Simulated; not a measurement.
# Cr2O3: from a guess to a relaxed structure

The task: take a trial cell of Cr2O3 to zero force and stress, then test the end with a random kick.

Method: DFT PBE, scalar-relativistic, plane waves, PAW.

**1. Starting point**

It takes space group Pm-3m (No. 221, cubic). Conventional cell: a = 3.701 Å, b = 3.701 Å, c = 3.701 Å, α = 90.00°, β = 90.00°, γ = 90.00°. Around Cr (site symmetry m-3m) lie 12 O at 2.62 Å. Around Cr (site symmetry m-3m) lie 6 O at 1.85 Å. O (site symmetry 4/mmm) has 6 Cr at 1.85 to 2.62 Å as nearest neighbours.

Coordinates:

```xyz
5
Lattice="3.7015 0.0000 0.0000 0.0000 3.7015 0.0000 0.0000 0.0000 3.7015" Properties=species:S:1:pos:R:3 pbc="T T T"
Cr    1.8507    1.8507    1.8507
Cr    0.0000    0.0000    0.0000
O     1.8507    0.0000    0.0000
O     0.0000    1.8507    0.0000
O     0.0000    0.0000    1.8507
```

Recipe of the guess: species swapped into a database cell of Tl2F3 (Pm-3m, No. 221), with Cr on the Tl sites and O on the F sites. Its size is a rough estimate.

**2. Probe: one point on a coarse mesh**

input.yaml reads:

```yaml
crystal:
  lattice:
    - [3.70148373, 0.0, 0.0]
    - [0.0, 3.70148373, 0.0]
    - [0.0, 0.0, 3.70148373]
  atoms:
    - { symbol: Cr, position: [0.5, 0.5, 0.5], spin: 3.0 }
    - { symbol: Cr, position: [0.0, 0.0, 0.0], spin: 3.0 }
    - { symbol: O, position: [0.5, 0.0, 0.0] }
    - { symbol: O, position: [0.0, 0.5, 0.0] }
    - { symbol: O, position: [0.0, 0.0, 0.5] }
basis:
  ecutwfc: 420
kpoints:
  mp_grid: { grid: [6, 6, 6] }
hamiltonian:
  xc: pbe
scf:
  occupations: { method: gaussian, width: 0.1 }
  lower_state_search: "off"
output:
  forces: true
  stress: true
  eigenvalues: true
  populations: true
magnetization:
  spin_polarized: true
```

Started as:

```bash
$ dft run input.yaml --threads 1 --pin off --max-ram 2048MiB --backend cpu --events-out ev --progress --plain --runs-dir out
```

Standard output (excerpt; [...] marks lines left out):

```text
Warning: RAYON_NUM_THREADS=1 ignored (pool sized by the plan → 1); use --threads N
[...]
Pseudopotentials: kind: paw
Pseudopotential: Cr, paw, valence charge 14, recommended cutoff 420 eV (normal), Cr.paw
Pseudopotential: O, paw, valence charge 6, recommended cutoff 420 eV (normal), O.paw
Functional definition: PBE
[...]
Crystal: 5 atoms, lattice volume = 50.714 Å³
Basis set: ecut = 420 eV, 1021 PW (Γ), exchange–correlation on 50×50×50 points (8 copies of the dense FFT grid, shifted against one another)
Bands: 32, of which v1, the nominal top of the filled ones, is band 23 counted from 1 (22 counted from 0)
Symmetry: 48 space group operations
Space group: Pm-3m (ITA 221), of the structure as read, at distance tolerance 3.7e-5 Å
[...]
  atom   1  Cr     0.00000000    -0.00000000    -0.00000000
  atom   2  Cr    -0.00000000     0.00000000    -0.00000000
  atom   3  O      0.00000000    -0.00000000    -0.00000000
  atom   4  O      0.00000000     0.00000000    -0.00000000
  atom   5  O      0.00000000     0.00000000     0.00000000
[...]
--- Stress (GPa, compression-positive) ---
        3.743477       0.000000       0.000000
       -0.000000       3.743477       0.000000
       -0.000000       0.000000       3.743477
  P = ⅓ Tr σ = 3.7435 GPa (37.435 kbar)
--- Band table (eV; the first three rows and the last of 40) ---
[...]
--- Löwdin populations: 5 sites ---
  site symbol       q [e]    m [muB]
     0     Cr     12.9179     4.1115
     1     Cr     12.8353     1.7196
     2      O      6.6837    -0.0186
     3      O      6.6837    -0.0186
     4      O      6.6837    -0.0186
  spilling = 0.004258 (of n_electrons = 46.000000)
```

Wall time 8.1 s (1 thread of Arm Neoverse V1, shared host); peak memory 0.32 GiB.

By site:

```csv
atom,moment in the atom's sphere (μB),Löwdin electrons
Cr1,3.74,12.92
Cr2,1.45,12.84
O3,-0.02,6.68
O4,-0.02,6.68
O5,-0.02,6.68
```

The Löwdin counts miss 0.20 of the 46 electrons, which the atomic orbitals do not span, so they are no charges.

The probe gives pressure 3.7 GPa, largest force 0.00 eV/Å, gap on this mesh none (metal). The relaxation goes to the converged mesh at once.

**3. Relaxation on the finer mesh**

input.yaml reads:

```yaml
crystal:
  lattice:
    - [3.70148373, 0.0, 0.0]
    - [0.0, 3.70148373, 0.0]
    - [0.0, 0.0, 3.70148373]
  atoms:
    - { symbol: Cr, position: [0.5, 0.5, 0.5], spin: 4.11 }
    - { symbol: Cr, position: [0.0, 0.0, 0.0], spin: 1.59 }
    - { symbol: O, position: [0.5, 0.0, 0.0] }
    - { symbol: O, position: [0.0, 0.5, 0.0] }
    - { symbol: O, position: [0.0, 0.0, 0.5] }
basis:
  ecutwfc: 420
kpoints:
  mp_grid: { grid: [10, 10, 10] }
hamiltonian:
  xc: pbe
scf:
  occupations: { method: gaussian, width: 0.1 }
output:
  forces: true
  stress: true
  eigenvalues: true
  populations: true
  write_density: true
  write_potential: true
  elf: true
  volumetric_format: npy
magnetization:
  spin_polarized: true
relax:
  adjacent_minimum: "off"
  f_tol: 0.01
  max_steps: 80
  cell: { stress_tol: 0.05 }
```

Started as:

```bash
$ dft run input.yaml --threads 1 --pin off --max-ram 2048MiB --backend cpu --events-out ev --progress --plain --runs-dir out
```

Standard output:

```text
Warning: RAYON_NUM_THREADS=1 ignored (pool sized by the plan → 1); use --threads N
Engine: dft, aarch64-unknown-linux-gnu
[... 4 set-up lines as earlier in the session ...]
  parameter kappa = 0.804
  parameter beta = 0.06672455060314922
  exchange = pbe_x(kappa = kappa, mu = beta*pi^2/3)
  correlation = pbe_c(beta = beta)
Crystal: 5 atoms, lattice volume = 50.714 Å³
Basis set: ecut = 420 eV, 1021 PW (Γ), exchange–correlation on 50×50×50 points (8 copies of the dense FFT grid, shifted against one another)
Bands: 32, of which v1, the nominal top of the filled ones, is band 23 counted from 1 (22 counted from 0)
[... 2 set-up lines as earlier in the session ...]
Magnetic group: BNS 221.92 (UNI 1594), of the structure as read, at distance tolerance 3.7e-5 Å
k-points: 56 of 1000
Non-local potential: Cr, projectors of the file, l = 0: 3, l = 1: 2, l = 2: 3, l = 3: 1
Non-local potential: O, projectors of the file, l = 0: 2, l = 1: 2, l = 2: 1
PAW form: soft (Blöchl's): semilocal exchange-correlation on the pseudo side does not see the compensation charge
PAW one-centre angular grid: Cr, 590 points (default); XC on 64 Gauss nodes
PAW one-centre angular grid: O, 110 points (default); XC on 64 Gauss nodes
Initial density: superposition of atomic densities (chi_scale 0.1, normalization cell, long waves kept (reshape's long-wave potential 0.01 eV rms))
Starting moments: Σ|m| = 5.7 μB on 2 of 5 sites
Initial wavefunctions: pseudopotential atomic-orbital guess
Functional: x = pbe(κ = 0.804, μ = 0.2195149727645171), c = pbe(β = 0.06672455060314922)
SCF iter   1: F=—  HF=-8457.796579 eV  |F-HF|=—  |Δ(HF+E_count)|=         —  Δρ=1.01e-1 (↑1.01e-1 ↓4.31e-2)  dr2=7.55e0  dr2_m=1.13e0  M=5.697 μB ∫|m|=5.799 μB  β_m=0.30  ethr=3.10e-3  ⟨swp⟩=4.7  Hψ=11459  notcnv=0
Mixer restart at iter 1: flushing history
preconditioner: auto → Kerker (q_TF=auto, 2.684 Å⁻¹)  [metal: Δε(μ)=0.010 eV  Ē_g=10.091 eV  σ=0.100 eV  W_gap=0.06  n_scr=18 (ndim 8)  ℏωp=28.6 eV  f_vac=0.000  D(μ)=2.88/eV (n_scr^D=26)]
spin=Collinear: Kerker preconditioning applied to the charge; magnetization (m = ρ↑ − ρ↓) channel mixes plain (no charge-response kernel on spin).
SCF iter   2: F=—  HF=-8456.594525 eV  |F-HF|=—  |Δ(HF+E_count)|=    1.20e0  Δρ=3.92e-2 (↑3.92e-2 ↓2.50e-2)  dr2=1.27e0  dr2_m=2.09e-1  M=5.562 μB ∫|m|=5.695 μB  β_m=0.39  ethr=3.10e-3  ⟨swp⟩=2.2  Hψ=7710  notcnv=0  defer=116
SCF iter   3: F=—  HF=-8456.229845 eV  |F-HF|=—  |Δ(HF+E_count)|=   3.65e-1  Δρ=1.41e-2 (↑1.41e-2 ↓1.15e-2)  dr2=7.28e-2  dr2_m=2.71e-2  M=5.481 μB ∫|m|=5.630 μB  β_m=0.69  ethr=2.76e-3  ⟨swp⟩=2.0  Hψ=5109  notcnv=0  defer=114
SCF iter   4: F=—  HF=-8456.392107 eV  |F-HF|=—  |Δ(HF+E_count)|=         —  Δρ=2.45e-2 (↑2.45e-2 ↓1.16e-2)  dr2=2.48e-1  dr2_m=1.33e-1  M=5.650 μB ∫|m|=5.793 μB  β_m=0.69  ethr=1.58e-4  ⟨swp⟩=2.0  Hψ=7387  notcnv=0  defer=105
Mixer restart at iter 4: flushing history
SCF iter   5: F=—  HF=-8456.392561 eV  |F-HF|=—  |Δ(HF+E_count)|=   4.54e-4  Δρ=8.90e-3 (↑8.90e-3 ↓4.92e-3)  dr2=2.32e-2  dr2_m=1.34e-2  M=5.697 μB ∫|m|=5.852 μB  β_m=0.66  ethr=1.58e-4  ⟨swp⟩=2.0  Hψ=6768  notcnv=0  defer=105
SCF iter   6: F=—  HF=-8456.389369 eV  |F-HF|=—  |Δ(HF+E_count)|=   3.19e-3  Δρ=8.58e-3 (↑8.58e-3 ↓5.76e-3)  dr2=2.38e-2  dr2_m=2.22e-2  M=5.773 μB ∫|m|=5.922 μB  β_m=0.54  ethr=5.04e-5  ⟨swp⟩=2.0  Hψ=7286  notcnv=0  defer=75
SCF iter   7: F=—  HF=-8456.382734 eV  |F-HF|=—  |Δ(HF+E_count)|=   6.64e-3  Δρ=5.40e-3 (↑5.40e-3 ↓1.82e-3)  dr2=1.99e-2  dr2_m=2.87e-3  M=5.843 μB ∫|m|=5.996 μB  β_m=0.82  ethr=5.04e-5  ⟨swp⟩=2.1  Hψ=5089  notcnv=0  defer=75
SCF iter   8: F=—  HF=-8456.386300 eV  |F-HF|=—  |Δ(HF+E_count)|=   3.57e-3  Δρ=2.09e-3 (↑2.09e-3 ↓8.28e-4)  dr2=3.22e-3  dr2_m=4.30e-4  M=5.873 μB ∫|m|=6.030 μB  β_m=0.80  ethr=4.33e-5  ⟨swp⟩=2.5  Hψ=6018  notcnv=0  defer=71
SCF iter   9: F=—  HF=-8456.385519 eV  |F-HF|=—  |Δ(HF+E_count)|=   7.81e-4  Δρ=2.07e-3 (↑2.07e-3 ↓7.69e-4)  dr2=1.38e-3  dr2_m=7.47e-4  M=5.889 μB ∫|m|=6.045 μB  β_m=0.90  ethr=7.00e-6  ⟨swp⟩=2.0  Hψ=6292  notcnv=0  defer=71
SCF iter  10: F=—  HF=-8456.385771 eV  |F-HF|=—  |Δ(HF+E_count)|=   2.52e-4  Δρ=6.81e-4 (↑6.81e-4 ↓2.10e-4)  dr2=1.34e-4  dr2_m=6.72e-5  M=5.890 μB ∫|m|=6.047 μB  β_m=0.88  ethr=2.99e-6  ⟨swp⟩=1.5  Hψ=3822  notcnv=0  defer=71
SCF iter  11: F=—  HF=-8456.385864 eV  |F-HF|=—  |Δ(HF+E_count)|=   9.35e-5  Δρ=1.63e-4 (↑1.63e-4 ↓9.84e-5)  dr2=1.06e-5  dr2_m=4.89e-6  M=5.891 μB ∫|m|=6.048 μB  β_m=0.86  ethr=2.91e-7  ⟨swp⟩=2.0  Hψ=4969  notcnv=0  defer=71
SCF iter  12: F=—  HF=-8456.385617 eV  |F-HF|=—  |Δ(HF+E_count)|=   2.47e-4  Δρ=6.12e-5 (↑6.12e-5 ↓3.60e-5)  dr2=2.45e-6  dr2_m=4.30e-7  M=5.890 μB ∫|m|=6.047 μB  β_m=0.91  ethr=2.31e-8  ⟨swp⟩=2.0  Hψ=6204  notcnv=0  defer=71
SCF iter  13: F=—  HF=-8456.385617 eV  |F-HF|=—  |Δ(HF+E_count)|=   4.61e-7  Δρ=3.04e-5 (↑3.04e-5 ↓1.12e-5)  dr2=5.37e-7  dr2_m=1.10e-7  M=5.890 μB ∫|m|=6.047 μB  β_m=0.95  ethr=5.33e-9  ⟨swp⟩=1.7  Hψ=4513  notcnv=0  defer=71
SCF iter  14: F=—  HF=-8456.385618 eV  |F-HF|=—  |Δ(HF+E_count)|=   1.58e-7  Δρ=1.16e-5 (↑1.16e-5 ↓7.28e-6)  dr2=9.74e-8  dr2_m=1.39e-8  M=5.890 μB ∫|m|=6.047 μB  β_m=0.98  ethr=1.17e-9  ⟨swp⟩=1.6  Hψ=3815  notcnv=0  defer=71
SCF iter  15: F=-8456.385618 eV  HF=-8456.385618 eV  |F-HF|=2.71e-9  |Δ(HF+E_count)|=   4.68e-8  Δρ=3.66e-6 (↑3.12e-6 ↓3.66e-6)  dr2=9.51e-9  dr2_m=8.58e-10  M=5.890 μB ∫|m|=6.047 μB  ethr=2.12e-10  ⟨swp⟩=7.4  Hψ=18701  notcnv=0
the search or the solves at the SCF's close seem to have found levels that the self-consistency loop had missed (the run counts 1). By its estimate they hold under 1e-12 electrons; where the run keeps them, the occupations were computed again with them
SCF 1 converged in 15 iterations: F = -8456.385618 eV  dr2 = 9.51e-9
relax step   1: F+E_penalty+E_count = -8456.38561761 eV  Δ(F+E_penalty+E_count) = +0.000e0 eV  max|allowed force component| = 2.914e-29 eV/Å  Δτ_max = 0.0000 Å  P = +4.076 GPa  Ω = 50.714 Å³  (15 SCF iters, dr2 threshold 1.00e-7 eV, accepted)
[... 17 lines left out ...]
relax step   2: F+E_penalty+E_count = -8456.39373537 eV  Δ(F+E_penalty+E_count) = -8.118e-3 eV  max|allowed force component| = 9.414e-30 eV/Å  Δτ_max = 0.0000 Å  P = +1.567 GPa  Ω = 51.352 Å³  energy of the carried Pulay correction = -3.134e-3 eV  (10 SCF iters, dr2 threshold 5.00e-7 eV, accepted)
[... 14 lines left out ...]
relax step   3: F+E_penalty+E_count = -8456.39371872 eV  Δ(F+E_penalty+E_count) = +1.665e-5 eV  max|allowed force component| = 5.569e-29 eV/Å  Δτ_max = 0.0000 Å  P = -0.016 GPa  Ω = 51.759 Å³  energy of the carried Pulay correction = -5.112e-3 eV  (10 SCF iters, dr2 threshold 5.00e-7 eV, accepted)
[... 14 lines left out ...]
relax step   4: F+E_penalty+E_count = -8456.39956763 eV  Δ(F+E_penalty+E_count) = -5.849e-3 eV  max|allowed force component| = 1.032e-28 eV/Å  Δτ_max = 0.0000 Å  P = +0.186 GPa  Ω = 51.759 Å³  stress off target by 1.86e-1 GPa  SCF on the basis re-selected at this cell (its energy is not comparable with the rows above)  (10 SCF iters)
[... 15 lines left out ...]
relax step   5: F+E_penalty+E_count = -8456.39936194 eV  Δ(F+E_penalty+E_count) = +2.057e-4 eV  max|allowed force component| = 5.606e-29 eV/Å  Δτ_max = 0.0000 Å  P = +0.007 GPa  Ω = 51.807 Å³  energy of the carried Pulay correction = -2.348e-4 eV  (10 SCF iters, dr2 threshold 8.67e-8 eV, accepted)
[... 10 lines left out ...]
relax step   6: F+E_penalty+E_count = -8456.39939149 eV  Δ(F+E_penalty+E_count) = -2.956e-5 eV  max|allowed force component| = 1.515e-29 eV/Å  Δτ_max = 0.0000 Å  P = +0.011 GPa  Ω = 51.807 Å³  stress off target by 1.07e-2 GPa  SCF on the basis re-selected at this cell (its energy is not comparable with the rows above)  (6 SCF iters)
basis re-selected at this cell: Δ(F+E_penalty+E_count) = -2.956e-5 eV, ΔP = +0.003 GPa vs the last step (what re-selecting the basis moved, of the pressure what is left beyond the Pulay correction that the steps carried, after the strain that the cell walked since its last selection, with what the two solves' SCF thresholds leave and, on support functions, any second-order correction that the steps lacked; it is no measure of the basis error at this ecutwfc). This SCF's stress stands 1.07e-2 GPa from its target on what of the cell is left free (relax.cell.stress_tol is 5.00e-2 GPa) and its largest allowed force component is 1.51e-29 eV/Å (relax.f_tol is 1.00e-2 eV/Å): within both
SCF converged after 6 iterations
Magnetization: 5.9515 μB (25.9758 up, 20.0242 down)
Absolute magnetization: 6.1455 μB (∫|ρ↑−ρ↓|, with the PAW one-centre terms)
Spin contamination: 0.0769 ħ² per cell (⟨S²⟩ above its minimum at these occupations)
Per-site moments (μB) at R_I (Å): [(3.74714875826088, 1.0873581183166245), (1.5578881761350936, 0.7688782990399294), (-0.030302848478661944, 0.7688782990399294), (-0.03030284847866242, 0.7688782990399294), (-0.030302848478662374, 0.7688782990399294)]
Free energy (F): -8456.399391 eV
Harris-Foulkes:  -8456.399391 eV  (|F-HF|=3.09e-11)
Internal energy: -8456.380668 eV  (E = F + TS)
E sigma→0 (E₀):  -8456.390030 eV
Entropy (-TS):   -0.018723 eV (-3.745 meV/atom)
Fermi energy:    11.757670 eV
--- Per-component energies (eV) ---
  E_band       = -465.412727
  E_kinetic    = 1204.543603
  E_local      = -3953.316751  (includes V_loc(G=0)·N_el)
  E_nonlocal   = 308.037945
  E_hartree    = 1598.175904
  E_xc         = -496.303425
  E_vxc        = -632.842610  (∫ρ·V_xc dr)
  E_paw        = -2867.090489  (= ΣΔE_a)
  E_vpaw       = -588.194644  (= ΣTr[D̂ρ^β])
  E_aug_tail   = 0.007868  (compensation charges beyond the density's cutoff)
  E_ewald      = -4250.435322
  E_smearing   = -0.018723  (= −TS)
  E_closure    = 0.000000  (closes the sum)
  Σ components = -8456.399391   (vs F -8456.399391, Δ=0.00e0)
--- Forces (eV/Å), atoms counted from 1 ---
  atom   1  Cr    -0.00000000     0.00000000     0.00000000
  atom   2  Cr     0.00000000     0.00000000     0.00000000
  atom   3  O      0.00000000    -0.00000000     0.00000000
  atom   4  O     -0.00000000     0.00000000     0.00000000
  atom   5  O      0.00000000     0.00000000     0.00000000
  max |Σ_I F_I| component: 3.18e-29 eV/Å
--- Stress (GPa, compression-positive) ---
        0.010656       0.000000       0.000000
        0.000000       0.010656       0.000000
        0.000000       0.000000       0.010656
  P = ⅓ Tr σ = 0.0107 GPa (0.107 kbar)
--- Band table (eV; the first three rows and the last of 112) ---
  k-point 0 ↑: bands = ["-62.1682", "-60.9292", "-33.5018", "-33.5018", "-33.5018", "-32.3083", "-32.3083", "-32.3083", "-8.2681", "-6.6177", "-6.6177", "6.0962", "6.0962", "6.0962", "8.9670", "8.9670", "8.9670", "9.3786", "9.3786", "9.3786", "9.5198", "9.5198", "9.5198", "10.4019", "10.4019", "11.0526", "11.0526", "11.0526", "12.2222", "12.2222", "13.0231", "23.4508"]
[... 3 lines left out ...]
--- Relaxed structure (4 steps of the walk, 4 accepted, 2 SCFs on fresh bases) ---
  F+E_penalty+E_count = -8456.39939149 eV   max|allowed force component| = 1.515e-29 eV/Å   (the final SCF, on the basis selected at the relaxed cell)
  cell:  # Å, volume = 51.8073 Å³
    - [3.7278947832239004, 5.777789833161707e-34, 2.8888949165808538e-34]
    - [3.1296361596292574e-34, 3.7278947832239004, 0.0]
    - [4.172848212839011e-34, 0.0, 3.7278947832239004]
  atoms:
    - { symbol: Cr, position: [0.49999999999999994, 0.49999999999999994, 0.49999999999999994] }
    - { symbol: Cr, position: [2.999387399327621e-34, -1.853614908875337e-35, 5.2302292019394696e-36] }
    - { symbol: O, position: [0.49999999999999994, 1.615138136959853e-35, -1.2113536027293177e-35] }
    - { symbol: O, position: [2.2438496265208477e-35, 0.49999999999999994, -3.4416534126896686e-36] }
    - { symbol: O, position: [2.2438496265243474e-35, 4.216702921350286e-35, 0.49999999999999994] }
--- Löwdin populations: 5 sites ---
  site symbol       q [e]    m [muB]
     0     Cr     12.9116     4.1148
     1     Cr     12.8116     1.8484
     2      O      6.6917    -0.0252
     3      O      6.6917    -0.0252
     4      O      6.6917    -0.0252
  spilling = 0.004382 (of n_electrons = 46.000000)
```

Run time: 1.8 min. Hardware: 1 thread of Arm Neoverse V1, shared host; peak memory 0.44 GiB.

The steps of the relaxation:

| step | E - E(step 1) (eV/cell) | largest force component (eV/Å) | pressure (GPa) | volume (Å³) |
| --- | --- | --- | --- | --- |
| 1 | 0.0000 | 0.0000 | 4.08 | 50.71 |
| 2 | -0.0081 | 0.0000 | 1.57 | 51.35 |
| 3 | -0.0081 | 0.0000 | -0.02 | 51.76 |
| 4 | -0.0140 | 0.0000 | 0.19 | 51.76 |
| 5 | -0.0137 | 0.0000 | 0.01 | 51.81 |
| 6 | -0.0138 | 0.0000 | 0.01 | 51.81 |

Step 1 is the start. Steps 4, 6 each repeat the geometry before them on a plane-wave basis chosen anew, so the energy can jump there without any move.

|  | before | after | change |
| --- | --- | --- | --- |
| a (Å) | 3.701 | 3.728 | +0.7 % |
| b (Å) | 3.701 | 3.728 | +0.7 % |
| c (Å) | 3.701 | 3.728 | +0.7 % |
| volume (Å³/atom) | 10.14 | 10.36 | +2.2 % |
| shortest distance (Å) | 1.851 | 1.864 | +0.7 % |
| space group (0.01 Å) | Pm-3m | Pm-3m | same |

Forces and stress were held to the start's 48 operations: a distortion of lower symmetry was not tested.

By site:

```csv
atom,moment in the atom's sphere (μB),Löwdin electrons
Cr1,3.75,12.91
Cr2,1.56,12.81
O3,-0.03,6.69
O4,-0.03,6.69
O5,-0.03,6.69
```

The Löwdin counts miss 0.20 of the 46 electrons, which the atomic orbitals do not span, so they are no charges.

Density in a lattice plane of the grid's cell (edges 3.73 and 3.73 Å, at 0.000 of the third edge), which holds Cr and O.

Ten even steps from '0' (0.06 e/Å³) to '9' (22.58 e/Å³):
```
875210000122222100001257
443100000011211000000134
211000000000000000000011
000000000000000000000000
000000000000000000000000
000000000000000000000000
110000000000000000000001
211000000000000000000011
222100000000000000000122
332100000000000000000123
222100000000000000000122
211000000000000000000011
110000000000000000000001
000000000000000000000000
000000000000000000000000
000000000000000000000000
211000000000000000000011
443100000011211000000134
875210000122222100001257
986310000123332100001368
```
Columns run along the first of these edges and rows up along the second, over one cell in 24 and 20 even steps from the bottom left corner. Atoms in the plane (fractional): Cr at (0.00, 0.00), O at (0.50, 1.00), O at (0.00, 0.50).

ELF in the same plane.

Ten even steps from ' ' (0.04) to '@' (0.94):
```
@@@@@@##==..::++%%%%##++==++##%%%%++::..==##@@@@
@@%%%%**--..::==##%%%%######%%%%##==::..--**%%%%
**++++--::  ..--**%%%%%%%%%%%%%%**--..  ::--++++
::::....      ::==**####%%####**==::      ....::
::::::....    ..::--++++**++++--::..    ....::::
****++++==::..    ..::::--::::..    ..::==++++**
%%%%%%##**==::..        ..        ..::==**##%%%%
####%%%%%%**==::                  ::==**%%%%%%##
==++##%%%%##++--..              ..--++##%%%%##++
::==**%%%%%%**--..              ..--**%%%%%%**==
==++##%%%%##++--..              ..--++##%%%%##++
####%%%%%%**==::                  ::==**%%%%%%##
%%%%%%##**==::..        ..        ..::==**##%%%%
****++++==::..    ..::::--::::..    ..::==++++**
::::::....    ..::--++++**++++--::..    ....::::
::::....      ::==**####%%####**==::      ....::
**++++--::  ..--**%%%%%%%%%%%%%%**--..  ::--++++
@@%%%%**--..::==##%%%%######%%%%##==::..--**%%%%
@@@@@@##==..::++%%%%##++==++##%%%%++::..==##@@@@
@@@@@@##==..::++%%%%**--::--**%%%%++::..==##@@@@
```
Columns run along the first of these edges and rows up along the second, over one cell in 24 and 20 even steps from the bottom left corner. Atoms in the plane (fractional): Cr at (0.00, 0.00), O at (0.50, 1.00), O at (0.00, 0.50).

Both are smooth fields of the valence electrons: close to the nuclei they are not physical.

Spin density (up less down) in a lattice plane of the grid's cell (edges 3.73 and 3.73 Å, at 0.000 of the third edge), which holds Cr and O.

Ten even steps from '0' (-0.08 e/Å³) to '9' (3.23 e/Å³):
```
864210000000000000001246
433210000000000000001233
111100000000000000000111
000000000000000000000000
000000000000000000000000
000000000000000000000000
000000000000000000000000
000000000000000000000000
000000000000000000000000
000000000000000000000000
000000000000000000000000
000000000000000000000000
000000000000000000000000
000000000000000000000000
000000000000000000000000
000000000000000000000000
111100000000000000000111
433210000000000000001233
864210000000000000001246
985200000000000000000258
```
Columns run along the first of these edges and rows up along the second, over one cell in 24 and 20 even steps from the bottom left corner. Atoms in the plane (fractional): Cr at (0.00, 0.00), O at (0.50, 1.00), O at (0.00, 0.50).

Maxima of ELF outside the ion cores: 0.82 in the shell around O, 0.6 Å from O.

(Continued in part 2 of 3.)
